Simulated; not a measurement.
# Si2Mo(110) (I4/mmm bulk, slab 7 Å thick) with one adsorbed Si per surface cell: relaxation and tunnelling images

Aim: relax Si2Mo(110) (I4/mmm bulk, slab 7 Å thick) with one adsorbed Si per surface cell, then simulate its STM images at several biases, and see how charge moves on adsorption.

Program: an electronic-structure code. Level of theory: DFT PBE, scalar-relativistic, plane waves, PAW. These are calculated values, not measurements.

### Step 1. The structure to begin with

The structure is monoclinic, space group Cm (No. 8). Conventional cell: a = 7.861 Å, b = 4.525 Å, c = 29.108 Å, α = 90.00°, β = 90.00°, γ = 90.00°. Si (site symmetry m) is surrounded by 4 Si at 2.61 to 2.63 Å and 4 Mo at 2.62 Å. Around Mo (site symmetry m) lie 8 Si at 2.62 Å. Si (site symmetry m) has 5 Si at 2.61 to 2.63 Å and 5 Mo at 2.62 Å as nearest neighbours. Around Mo (site symmetry m) lie 10 Si at 2.62 Å. Only part of the 13 independent sites is listed.

As a file:

```
CELL_PARAMETERS angstrom
4.52548 0.00000 0.00000
-2.26274 3.93050 0.00000
0.00000 0.00000 29.10823
ATOMIC_POSITIONS crystal
Si 0.16700 0.33400 0.34355
Si 0.83300 0.66600 0.34355
Mo 0.50000 0.00000 0.34355
Si 0.66700 0.33400 0.42128
Si 0.33300 0.66600 0.42128
Mo 0.00000 0.00000 0.42128
Si 0.16700 0.33400 0.49902
Si 0.83300 0.66600 0.49902
Mo 0.50000 0.00000 0.49902
Si 0.66700 0.33400 0.57675
Si 0.33300 0.66600 0.57675
Mo 0.00000 0.00000 0.57675
Si 0.83350 0.66700 0.65645
```

Slab cut from the bulk at the bulk's listed lattice constants, lower half held.

### Step 2. Relaxing the atoms

input.yaml reads:

```yaml
crystal:
  lattice:
    - [4.5254834, 0.0, 0.0]
    - [-2.2627417, 3.9305, 0.0]
    - [0.0, 0.0, 29.108225202]
  atoms:
    - { symbol: Si, position: [0.167, 0.334, 0.3435455075] }
    - { symbol: Si, position: [0.833, 0.666, 0.3435455075] }
    - { symbol: Mo, position: [0.5, 0.0, 0.3435455075] }
    - { symbol: Si, position: [0.667, 0.334, 0.4212809861] }
    - { symbol: Si, position: [0.333, 0.666, 0.4212809861] }
    - { symbol: Mo, position: [0.0, 0.0, 0.4212809861] }
    - { symbol: Si, position: [0.167, 0.334, 0.4990164562] }
    - { symbol: Si, position: [0.833, 0.666, 0.4990164562] }
    - { symbol: Mo, position: [0.5, 0.0, 0.4990164562] }
    - { symbol: Si, position: [0.667, 0.334, 0.5767519347] }
    - { symbol: Si, position: [0.333, 0.666, 0.5767519347] }
    - { symbol: Mo, position: [0.0, 0.0, 0.5767519347] }
    - { symbol: Si, position: [0.8335, 0.667, 0.6564544925], spin: 2.0 }
basis:
  ecutwfc: 420.0
  fft_grid_basis: typed
kpoints:
  mp_grid: { grid: [7, 7, 1] }
hamiltonian:
  xc: pbe
  pseudopotentials: { kind: paw }
scf:
  occupations: { method: gaussian, width: 0.1 }
output:
  forces: true
  eigenvalues: true
  populations: true
efield:
  axis: 3
  dipole_correction: true
  ramp_width: 0.04
magnetization:
  spin_polarized: true
relax:
  adjacent_minimum: "off"
  f_tol: 0.04
  max_steps: 40
  constraints: [{ sites: [0, 1, 2, 3, 4, 5] }]
```

Run with:

```
$ dft run input.yaml --threads 2 --pin off --max-ram 4423MiB --backend cpu --events-out ev --progress --plain --runs-dir out
```

Log:

```text
Warning: RAYON_NUM_THREADS=2 ignored (pool sized by the plan → 2); use --threads N
Engine: dft, x86_64-unknown-linux-gnu
Pseudopotentials: kind: paw
Pseudopotential: Si, paw, valence charge 4, recommended cutoff 420 eV (normal), Si.paw
Pseudopotential: Mo, paw, valence charge 14, recommended cutoff 420 eV (normal), Mo.paw
Functional definition: PBE
  parameter kappa = 0.804
  parameter beta = 0.06672455060314922
  exchange = pbe_x(kappa = kappa, mu = beta*pi^2/3)
  correlation = pbe_c(beta = beta)
Crystal: 13 atoms, lattice volume = 517.760 Å³
Basis set: ecut = 420 eV, 10103 PW (Γ), exchange–correlation on 64×64×400 points (8 copies of the dense FFT grid, shifted against one another)
Bands: 60, of which v1, the nominal top of the filled ones, is band 46 counted from 1 (45 counted from 0)
Symmetry: 2 space group operations
k-points: 16 of 49 (time reversal used)
Non-local potential: Si, projectors of the file, l = 0: 2, l = 1: 2, l = 2: 2
Non-local potential: Mo, projectors of the file, l = 0: 3, l = 1: 2, l = 2: 2, l = 3: 1
PAW form: soft (Blöchl's): semilocal exchange-correlation on the pseudo side does not see the compensation charge
PAW one-centre angular grid: Si, 110 points (default); XC on 64 Gauss nodes
PAW one-centre angular grid: Mo, 590 points (default); XC on 64 Gauss nodes
Initial density: superposition of atomic densities (neutral atoms: chi_scale 0, normalization atom)
Starting moments: Σ|m| = 2 μB on 1 of 13 sites
Initial wavefunctions: pseudopotential atomic-orbital guess
Functional: x = pbe(κ = 0.804, μ = 0.2195149727645171), c = pbe(β = 0.06672455060314922)
SCF iter   1: F=—  HF=-25550.929806 eV  |F-HF|=—  |Δ(HF+E_count)|=         —  Δρ=2.38e-2 (↑2.38e-2 ↓2.28e-2)  dr2=3.36e1  dr2_m=1.03e-1  M=0.830 μB ∫|m|=1.010 μB  β_m=0.51  ethr=3.10e-3  p=0.000 e·Å  D=2.43e-7 V/Å  ΔV_dip=-0.00 eV  dr2_dipole=1.32e-1  V_vac-E_F(+/−)=6.49/6.49 eV  ⟨swp⟩=12.0  Hψ=11886  notcnv=0
Mixer restart at iter 1: flushing history
efield: sawtooth ramp at fractional position 0.9800 (placed from the atoms, in the widest stretch of the axis that holds none; the zero of the levels goes with the place), width 0.0400; the density the first Hamiltonian is built on has a dipole p = 0.000 e·Å; the dipole correction subtracts the counter field D = 2.43e-7 V/Å, which shifts the + side's vacuum level by -0.00 eV against the − side's; the planar-averaged density in the ramp window peaks in size at 6.3e-7 e/Å³
preconditioner: auto → LDOS  [metal: Δε(μ)=0.007 eV  Ē_g=7.044 eV  σ=0.100 eV  W_gap=0.04  n_scr=84 (ndim 8)  ℏωp=12.6 eV  f_vac=0.552  D(μ)=6.96/eV (n_scr^D=14)]
spin=Collinear: LDOS preconditioning applied to the charge; magnetization (m = ρ↑ − ρ↓) channel mixes plain (no charge-response kernel on spin).
SCF iter   2: F=—  HF=-25547.452115 eV  |F-HF|=—  |Δ(HF+E_count)|=    3.48e0  Δρ=1.36e-2 (↑1.36e-2 ↓1.28e-2)  dr2=1.18e1  dr2_m=4.29e-2  M=0.643 μB ∫|m|=0.794 μB  β_m=0.46  ethr=3.10e-3  p=-0.023 e·Å  D=-8.05e-3 V/Å  ΔV_dip=0.23 eV  dr2_dipole=1.38e-1  V_vac-E_F(+/−)=5.90/5.67 eV  ⟨swp⟩=3.8  Hψ=4408  notcnv=0  defer=172
density mixer auto → msr1: a metal under ldos (density of states about μ 0.99 of a free-electron gas's, 84 screened modes)
SCF iter   3: F=—  HF=-25546.163576 eV  |F-HF|=—  |Δ(HF+E_count)|=    1.29e0  Δρ=3.77e-3 (↑3.77e-3 ↓3.72e-3)  dr2=6.89e-1  dr2_m=1.15e-2  M=0.252 μB ∫|m|=0.361 μB  β_m=0.52  ethr=3.10e-3  p=-0.042 e·Å  D=-1.48e-2 V/Å  ΔV_dip=0.43 eV  dr2_dipole=5.15e-2  V_vac-E_F(+/−)=4.99/4.56 eV  ⟨swp⟩=4.3  Hψ=4391  notcnv=0  defer=172
SCF iter   4: F=—  HF=-25546.195646 eV  |F-HF|=—  |Δ(HF+E_count)|=   3.21e-2  Δρ=1.49e-3 (↑1.41e-3 ↓1.49e-3)  dr2=1.05e-1  dr2_m=3.70e-3  M=0.116 μB ∫|m|=0.195 μB  β_m=0.52  ethr=7.49e-4  p=-0.046 e·Å  D=-1.62e-2 V/Å  ΔV_dip=0.47 eV  dr2_dipole=2.40e-2  V_vac-E_F(+/−)=4.70/4.22 eV  ⟨swp⟩=3.4  Hψ=2825  notcnv=0  defer=167
SCF iter   5: F=—  HF=-25546.221026 eV  |F-HF|=—  |Δ(HF+E_count)|=         —  Δρ=7.73e-4 (↑7.73e-4 ↓7.70e-4)  dr2=1.61e-2  dr2_m=1.84e-3  M=0.042 μB ∫|m|=0.097 μB  β_m=0.52  ethr=1.14e-4  p=-0.047 e·Å  D=-1.66e-2 V/Å  ΔV_dip=0.48 eV  dr2_dipole=4.41e-3  V_vac-E_F(+/−)=4.59/4.11 eV  ⟨swp⟩=2.1  Hψ=2705  notcnv=0  defer=167
SCF iter   6: F=—  HF=-25546.223074 eV  |F-HF|=—  |Δ(HF+E_count)|=   2.05e-3  Δρ=4.30e-4 (↑4.26e-4 ↓4.30e-4)  dr2=1.51e-3  dr2_m=6.79e-4  M=0.029 μB ∫|m|=0.068 μB  β_m=0.76  ethr=1.75e-5  p=-0.048 e·Å  D=-1.66e-2 V/Å  ΔV_dip=0.48 eV  dr2_dipole=5.99e-5  V_vac-E_F(+/−)=4.57/4.08 eV  ⟨swp⟩=2.1  Hψ=2767  notcnv=0  defer=167
SCF iter   7: F=—  HF=-25546.224748 eV  |F-HF|=—  |Δ(HF+E_count)|=   1.67e-3  Δρ=1.58e-4 (↑1.58e-4 ↓1.54e-4)  dr2=2.83e-4  dr2_m=9.43e-5  M=0.012 μB ∫|m|=0.032 μB  β_m=0.88  ethr=1.64e-6  p=-0.051 e·Å  D=-1.77e-2 V/Å  ΔV_dip=0.52 eV  dr2_dipole=7.79e-6  V_vac-E_F(+/−)=4.56/4.04 eV  ⟨swp⟩=3.0  Hψ=3511  notcnv=0  defer=167
SCF iter   8: F=—  HF=-25546.225101 eV  |F-HF|=—  |Δ(HF+E_count)|=   3.53e-4  Δρ=9.31e-5 (↑8.93e-5 ↓9.31e-5)  dr2=4.94e-4  dr2_m=8.70e-6  M=0.004 μB ∫|m|=0.012 μB  β_m=0.67  ethr=3.07e-7  p=-0.053 e·Å  D=-1.85e-2 V/Å  ΔV_dip=0.54 eV  dr2_dipole=8.49e-8  V_vac-E_F(+/−)=4.55/4.02 eV  ⟨swp⟩=3.0  Hψ=4017  notcnv=0  defer=167
SCF iter   9: F=—  HF=-25546.225031 eV  |F-HF|=—  |Δ(HF+E_count)|=   6.96e-5  Δρ=3.27e-5 (↑2.84e-5 ↓3.27e-5)  dr2=9.46e-6  dr2_m=3.29e-6  M=0.002 μB ∫|m|=0.008 μB  β_m=0.80  ethr=3.07e-7  p=-0.053 e·Å  D=-1.87e-2 V/Å  ΔV_dip=0.54 eV  dr2_dipole=2.19e-6  V_vac-E_F(+/−)=4.55/4.01 eV  ⟨swp⟩=2.1  Hψ=2842  notcnv=0  defer=167
SCF iter  10: F=—  HF=-25546.225050 eV  |F-HF|=—  |Δ(HF+E_count)|=   1.84e-5  Δρ=1.29e-5 (↑1.29e-5 ↓1.23e-5)  dr2=2.31e-6  dr2_m=5.10e-7  M=0.001 μB ∫|m|=0.004 μB  β_m=0.78  ethr=1.03e-8  p=-0.054 e·Å  D=-1.89e-2 V/Å  ΔV_dip=0.55 eV  dr2_dipole=6.03e-9  V_vac-E_F(+/−)=4.56/4.01 eV  ⟨swp⟩=3.2  Hψ=4128  notcnv=0  defer=167
SCF iter  11: F=—  HF=-25546.225052 eV  |F-HF|=—  |Δ(HF+E_count)|=   2.22e-6  Δρ=6.46e-6 (↑6.46e-6 ↓6.16e-6)  dr2=1.06e-6  dr2_m=1.20e-7  M=0.001 μB ∫|m|=0.002 μB  β_m=0.73  ethr=2.51e-9  p=-0.054 e·Å  D=-1.89e-2 V/Å  ΔV_dip=0.55 eV  dr2_dipole=1.04e-7  V_vac-E_F(+/−)=4.56/4.01 eV  ⟨swp⟩=3.0  Hψ=3765  notcnv=0  defer=167
SCF iter  12: F=—  HF=-25546.225052 eV  |F-HF|=—  |Δ(HF+E_count)|=   2.65e-7  Δρ=3.89e-6 (↑3.72e-6 ↓3.89e-6)  dr2=2.44e-7  dr2_m=4.67e-8  M=0.000 μB ∫|m|=0.001 μB  β_m=0.71  ethr=1.15e-9  p=-0.054 e·Å  D=-1.89e-2 V/Å  ΔV_dip=0.55 eV  dr2_dipole=1.54e-8  V_vac-E_F(+/−)=4.56/4.01 eV  ⟨swp⟩=19.8  Hψ=10353  notcnv=0
SCF iter  13: F=-25546.225053 eV  HF=-25546.225053 eV  |F-HF|=1.29e-8  |Δ(HF+E_count)|=   2.15e-7  Δρ=1.67e-6 (↑1.67e-6 ↓1.36e-6)  dr2=3.09e-8  dr2_m=8.72e-9  M=0.000 μB ∫|m|=0.001 μB  ethr=2.66e-10  p=-0.054 e·Å  D=-1.89e-2 V/Å  ΔV_dip=0.55 eV  dr2_dipole=7.97e-11  V_vac-E_F(+/−)=4.56/4.01 eV  ⟨swp⟩=4.2  Hψ=4301  notcnv=0
WARN: the starting moments were not kept: the SCF closed with an absolute magnetisation of 6.3e-4 μB, where they sum to 2 μB in size (1 site). That is at most 0.1 of that sum. Measured as dr2_m measures the in/out step, that magnetisation stands 1.8e-8 eV from none, at or under the dr2_threshold of 4.0e-5 eV: it is no larger than a step whose dr2_m would equal this threshold. The system may hold no moment; this SCF shows only that its start led to no more than that. To try another start: raise the starting moments (crystal.atoms[].spin, magnetization.per_species, magnetization.initial_magnetization, or on a non-collinear deck that types none of these the spinor_matrix: blocks that start its atoms; where the total moment is fixed, keep their sum and leave initial_magnetization as it is; typed ones take the place of any that the run laid by itself, positive ones on a crystal's lanthanoids without a Hubbard term where scf.initial_density.shell_occupations: [] is typed) or, if the notice of its spin-set hold's release reads "site moments contracting" or "site moments show no strong build", lengthen the hold (scf.mixing.spin_hold: { on: { confirm: 4 } }). Each may lead to a state that holds a moment. A second SCF, from the converged charge density, with the starting moments and any scf.initial_density.shell_occupations laid on it anew, would have followed, and was not run: the deck does not ask for one (magnetization.retry_lost_moments is false, the default). To let it run, set magnetization.retry_lost_moments: true and run the deck again, where that key's refused combinations let it; where memory then withholds it, that run's warning says so.
SCF 1 converged in 13 iterations: F = -25546.225053 eV  dr2 = 3.09e-8
relax step   1: F+E_penalty+E_count = -25546.22505260 eV  Δ(F+E_penalty+E_count) = +0.000e0 eV  max|allowed force component| = 1.910e0 eV/Å  Δτ_max = 0.0000 Å  (13 SCF iters, dr2 threshold 4.00e-5 eV, accepted)
[... 24 lines left out ...]
relax step   2: F+E_penalty+E_count = -25546.60906614 eV  Δ(F+E_penalty+E_count) = -3.840e-1 eV  max|allowed force component| = 8.913e-1 eV/Å  Δτ_max = 0.1948 Å  (10 SCF iters, dr2 threshold 1.00e-4 eV, accepted)
[... 21 lines left out ...]
relax step   3: F+E_penalty+E_count = -25546.71715542 eV  Δ(F+E_penalty+E_count) = -1.081e-1 eV  max|allowed force component| = 5.370e-1 eV/Å  Δτ_max = 0.1993 Å  (11 SCF iters, dr2 threshold 4.97e-5 eV, accepted)
[... 23 lines left out ...]
relax step   4: F+E_penalty+E_count = -25546.72660963 eV  Δ(F+E_penalty+E_count) = -9.454e-3 eV  max|allowed force component| = 5.418e-1 eV/Å  Δτ_max = 0.2000 Å  (11 SCF iters, dr2 threshold 6.28e-5 eV, accepted)
[... 21 lines left out ...]
relax step   5: F+E_penalty+E_count = -25546.75693155 eV  Δ(F+E_penalty+E_count) = -3.032e-2 eV  max|allowed force component| = 1.237e-1 eV/Å  Δτ_max = 0.1228 Å  (10 SCF iters, dr2 threshold 1.00e-4 eV, accepted)
[... 25 lines left out ...]
relax step   6: F+E_penalty+E_count = -25546.75841309 eV  Δ(F+E_penalty+E_count) = -1.482e-3 eV  max|allowed force component| = 2.556e-2 eV/Å  Δτ_max = 0.0171 Å  (14 SCF iters, accepted)
SCF converged after 14 iterations
Stability not checked: this state was not tested for a lower state beside it, because the mixer in use, unlike msr1, does not test its closes by its own steps (another_mixer; see scf.mixing.algorithm and scf.lower_state_search)
Magnetization: -0.0000 μB (46.0000 up, 46.0000 down)
Absolute magnetization: 0.0000 μB (∫|ρ↑−ρ↓|, with the PAW one-centre terms)
Spin contamination: 0.0000 ħ² per cell (⟨S²⟩ above its minimum at these occupations)
Per-site moments (μB) at R_I (Å): [(-4.1981371242824156e-8, 1.0774727304049299), (-3.4078016170397506e-8, 1.0774727304049299), (-1.1889577490610394e-7, 1.079096350274553), (3.748680195597666e-9, 1.07747273040493), (3.076833158066413e-8, 1.074273583620636), (2.4122508680249787e-7, 1.079096350274553), (2.9791250672212754e-8, 1.0580961447832287), (1.2043863753168943e-7, 1.0423387771794288), (8.444434500599805e-10, 1.0690192100925004), (-4.864668735468832e-10, 0.9622521819186164), (1.3300324232890776e-7, 1.0319743797139256), (-1.8861656047859888e-6, 1.006509907694392), (-3.5564798161544135e-8, 0.9622521819186164)]
Free energy (F): -25546.758413 eV
Harris-Foulkes:  -25546.758413 eV  (|F-HF|=6.18e-11)
Internal energy: -25546.741175 eV  (E = F + TS)
E sigma→0 (E₀):  -25546.749794 eV
Entropy (-TS):   -0.017238 eV (-1.326 meV/atom)
Fermi energy:    2.354552 eV
Dipole field:    D = -0.023680 V/Å  (p = -0.067755 e·Å, saw-weighted, corrected)
Work function:   Φ+ = 4.6782 eV   Φ− = 3.9889 eV
Levels:          The Fermi level and band energies are counted from a zero that moves with the ramp; work functions are not
--- Per-component energies (eV) ---
  E_band       = -1361.977146
  E_kinetic    = 2151.117914
  E_local      = -99633.506082  (includes V_loc(G=0)·N_el)
  E_nonlocal   = 799.253934
  E_hartree    = 48635.563720
  E_xc         = -1240.651775
  E_vxc        = -1350.325130  (∫ρ·V_xc dr)
  E_paw        = -17419.084325  (= ΣΔE_a)
  E_vpaw       = -597.630907  (= ΣTr[D̂ρ^β])
  E_aug_tail   = 0.000189  (compensation charges beyond the density's cutoff)
  E_efield     = 0.000802  (sawtooth field / dipole correction)
  E_vefield    = -2.012958  (∫n·V_field dr)
  E_ewald      = 41160.564448
  E_smearing   = -0.017238  (= −TS)
  E_closure    = 0.000000  (closes the sum)
  Σ components = -25546.758413   (vs F -25546.758413, Δ=0.00e0)
--- Forces (eV/Å), atoms counted from 1 ---
  atom   1  Si     0.00000000    -0.28705483    -0.12331531
  atom   2  Si     0.00000000     0.28409738    -0.17653486
  atom   3  Mo     0.00000000     0.01015758     1.09945661
  atom   4  Si     0.00000000    -0.44639327    -0.30125632
  atom   5  Si     0.00000000     0.39251021    -0.35151944
  atom   6  Mo     0.00000000     0.03980542    -0.12712149
  atom   7  Si     0.00000000    -0.00555587     0.01773231
  atom   8  Si     0.00000000     0.00025421    -0.01273696
  atom   9  Mo     0.00000000     0.01176286    -0.01021902
  atom  10  Si     0.00000000     0.01462364    -0.02556407
  atom  11  Si     0.00000000     0.00386662     0.02323992
  atom  12  Mo     0.00000000     0.00424357     0.00387550
  atom  13  Si     0.00000000    -0.02232766    -0.01602734
  max |Σ_I F_I| component: 1.01e-5 eV/Å
--- Band table (eV; the first three rows and the last of 32) ---
  k-point 0 ↑: bands = ["-58.2361", "-58.2143", "-58.1411", "-57.9775", "-32.4893", "-32.4783", "-32.4136", "-32.3857", "-32.3800", "-32.3453", "-32.3309", "-32.2751", "-32.2147", "-32.1970", "-32.1525", "-32.1103", "-10.4654", "-9.5555", "-8.2664", "-6.9659", "-4.7274", "-3.8294", "-3.4620", "-3.0351", "-3.0251", "-2.9562", "-2.6150", "-2.3751", "-2.2795", "-1.8900", "-1.7692", "-1.3226", "-1.0821", "-0.7248", "-0.2926", "-0.2018", "0.1063", "0.1546", "0.4246", "0.7344", "0.8776", "1.4499", "1.6715", "1.8994", "1.9970", "2.7208", "2.7646", "2.9708", "2.9875", "4.0938", "4.3148", "5.4822", "5.4924", "5.5364", "5.7587", "5.7903", "5.9127", "6.0029", "6.1556", "6.1728"]
[... 3 lines left out ...]
--- Relaxed structure (6 steps of the walk, 6 accepted, 0 SCFs on fresh bases) ---
  F+E_penalty+E_count = -25546.75841309 eV   max|allowed force component| = 2.556e-2 eV/Å
  atoms:
    - { symbol: Si, position: [0.16699999999999995, 0.3339999999999999, 0.3435455074999999] }
    - { symbol: Si, position: [0.8329999999999997, 0.6659999999999999, 0.3435455074999999] }
    - { symbol: Mo, position: [0.49999999999999994, 0.0, 0.3435455074999999] }
    - { symbol: Si, position: [0.6669999999999999, 0.3339999999999999, 0.42128098609999987] }
    - { symbol: Si, position: [0.33299999999999996, 0.6659999999999999, 0.42128098609999987] }
    - { symbol: Mo, position: [0.0, 0.0, 0.42128098609999987] }
    - { symbol: Si, position: [0.1666496027917736, 0.3332992055835472, 0.4994184633578117] }
    - { symbol: Si, position: [0.8330625995676484, 0.666125199135297, 0.5011664130040477] }
    - { symbol: Mo, position: [0.49867657082462247, -0.0026468583507550047, 0.498759246516875] }
    - { symbol: Si, position: [0.6492420027106559, 0.298484005421312, 0.5779634033490982] }
    - { symbol: Si, position: [0.3312864856637221, 0.6625729713274442, 0.5816541666480797] }
    - { symbol: Mo, position: [0.0005246051645332352, 0.0010492103290664703, 0.5752653924773706] }
    - { symbol: Si, position: [0.8201300871851716, 0.6402601743703433, 0.6434811315938579] }
--- Löwdin populations: 13 sites ---
  site symbol       q [e]    m [muB]
     0     Si      3.9022    -0.0000
     1     Si      3.9016    -0.0000
     2     Mo     13.9853    -0.0000
     3     Si      3.8531    -0.0000
     4     Si      3.8535     0.0000
     5     Mo     14.0613     0.0000
     6     Si      3.8629     0.0000
     7     Si      3.8712     0.0000
     8     Mo     14.0518    -0.0000
     9     Si      3.8923    -0.0000
    10     Si      3.8892     0.0000
    11     Mo     14.0472    -0.0000
    12     Si      3.8950    -0.0000
  spilling = 0.010147 (of n_electrons = 92.000000)
```

Wall time 2.8 min (2 threads of AMD EPYC 9R45 (Zen 5), shared host); peak memory 1.4 GiB.

Step by step:

```csv
step,E - E(step 1) (eV/cell),largest force component (eV/Å)
1,0.0000,1.9103
2,-0.3840,0.8913
3,-0.4921,0.5370
4,-0.5016,0.5418
5,-0.5319,0.1237
6,-0.5334,0.0256
```

Step 1 is the start.

A dipole layer in the vacuum cancels the field that periodic copies would set up if the slab's two faces differ.

Atoms 1, 2, 3, 4, 5, 6, counted from 1, stay fixed.

This gives work function 4.68 eV (top face), 3.99 eV (bottom face); dipole along +c -0.068 e·Å per cell.

[end of part 1 of 4]
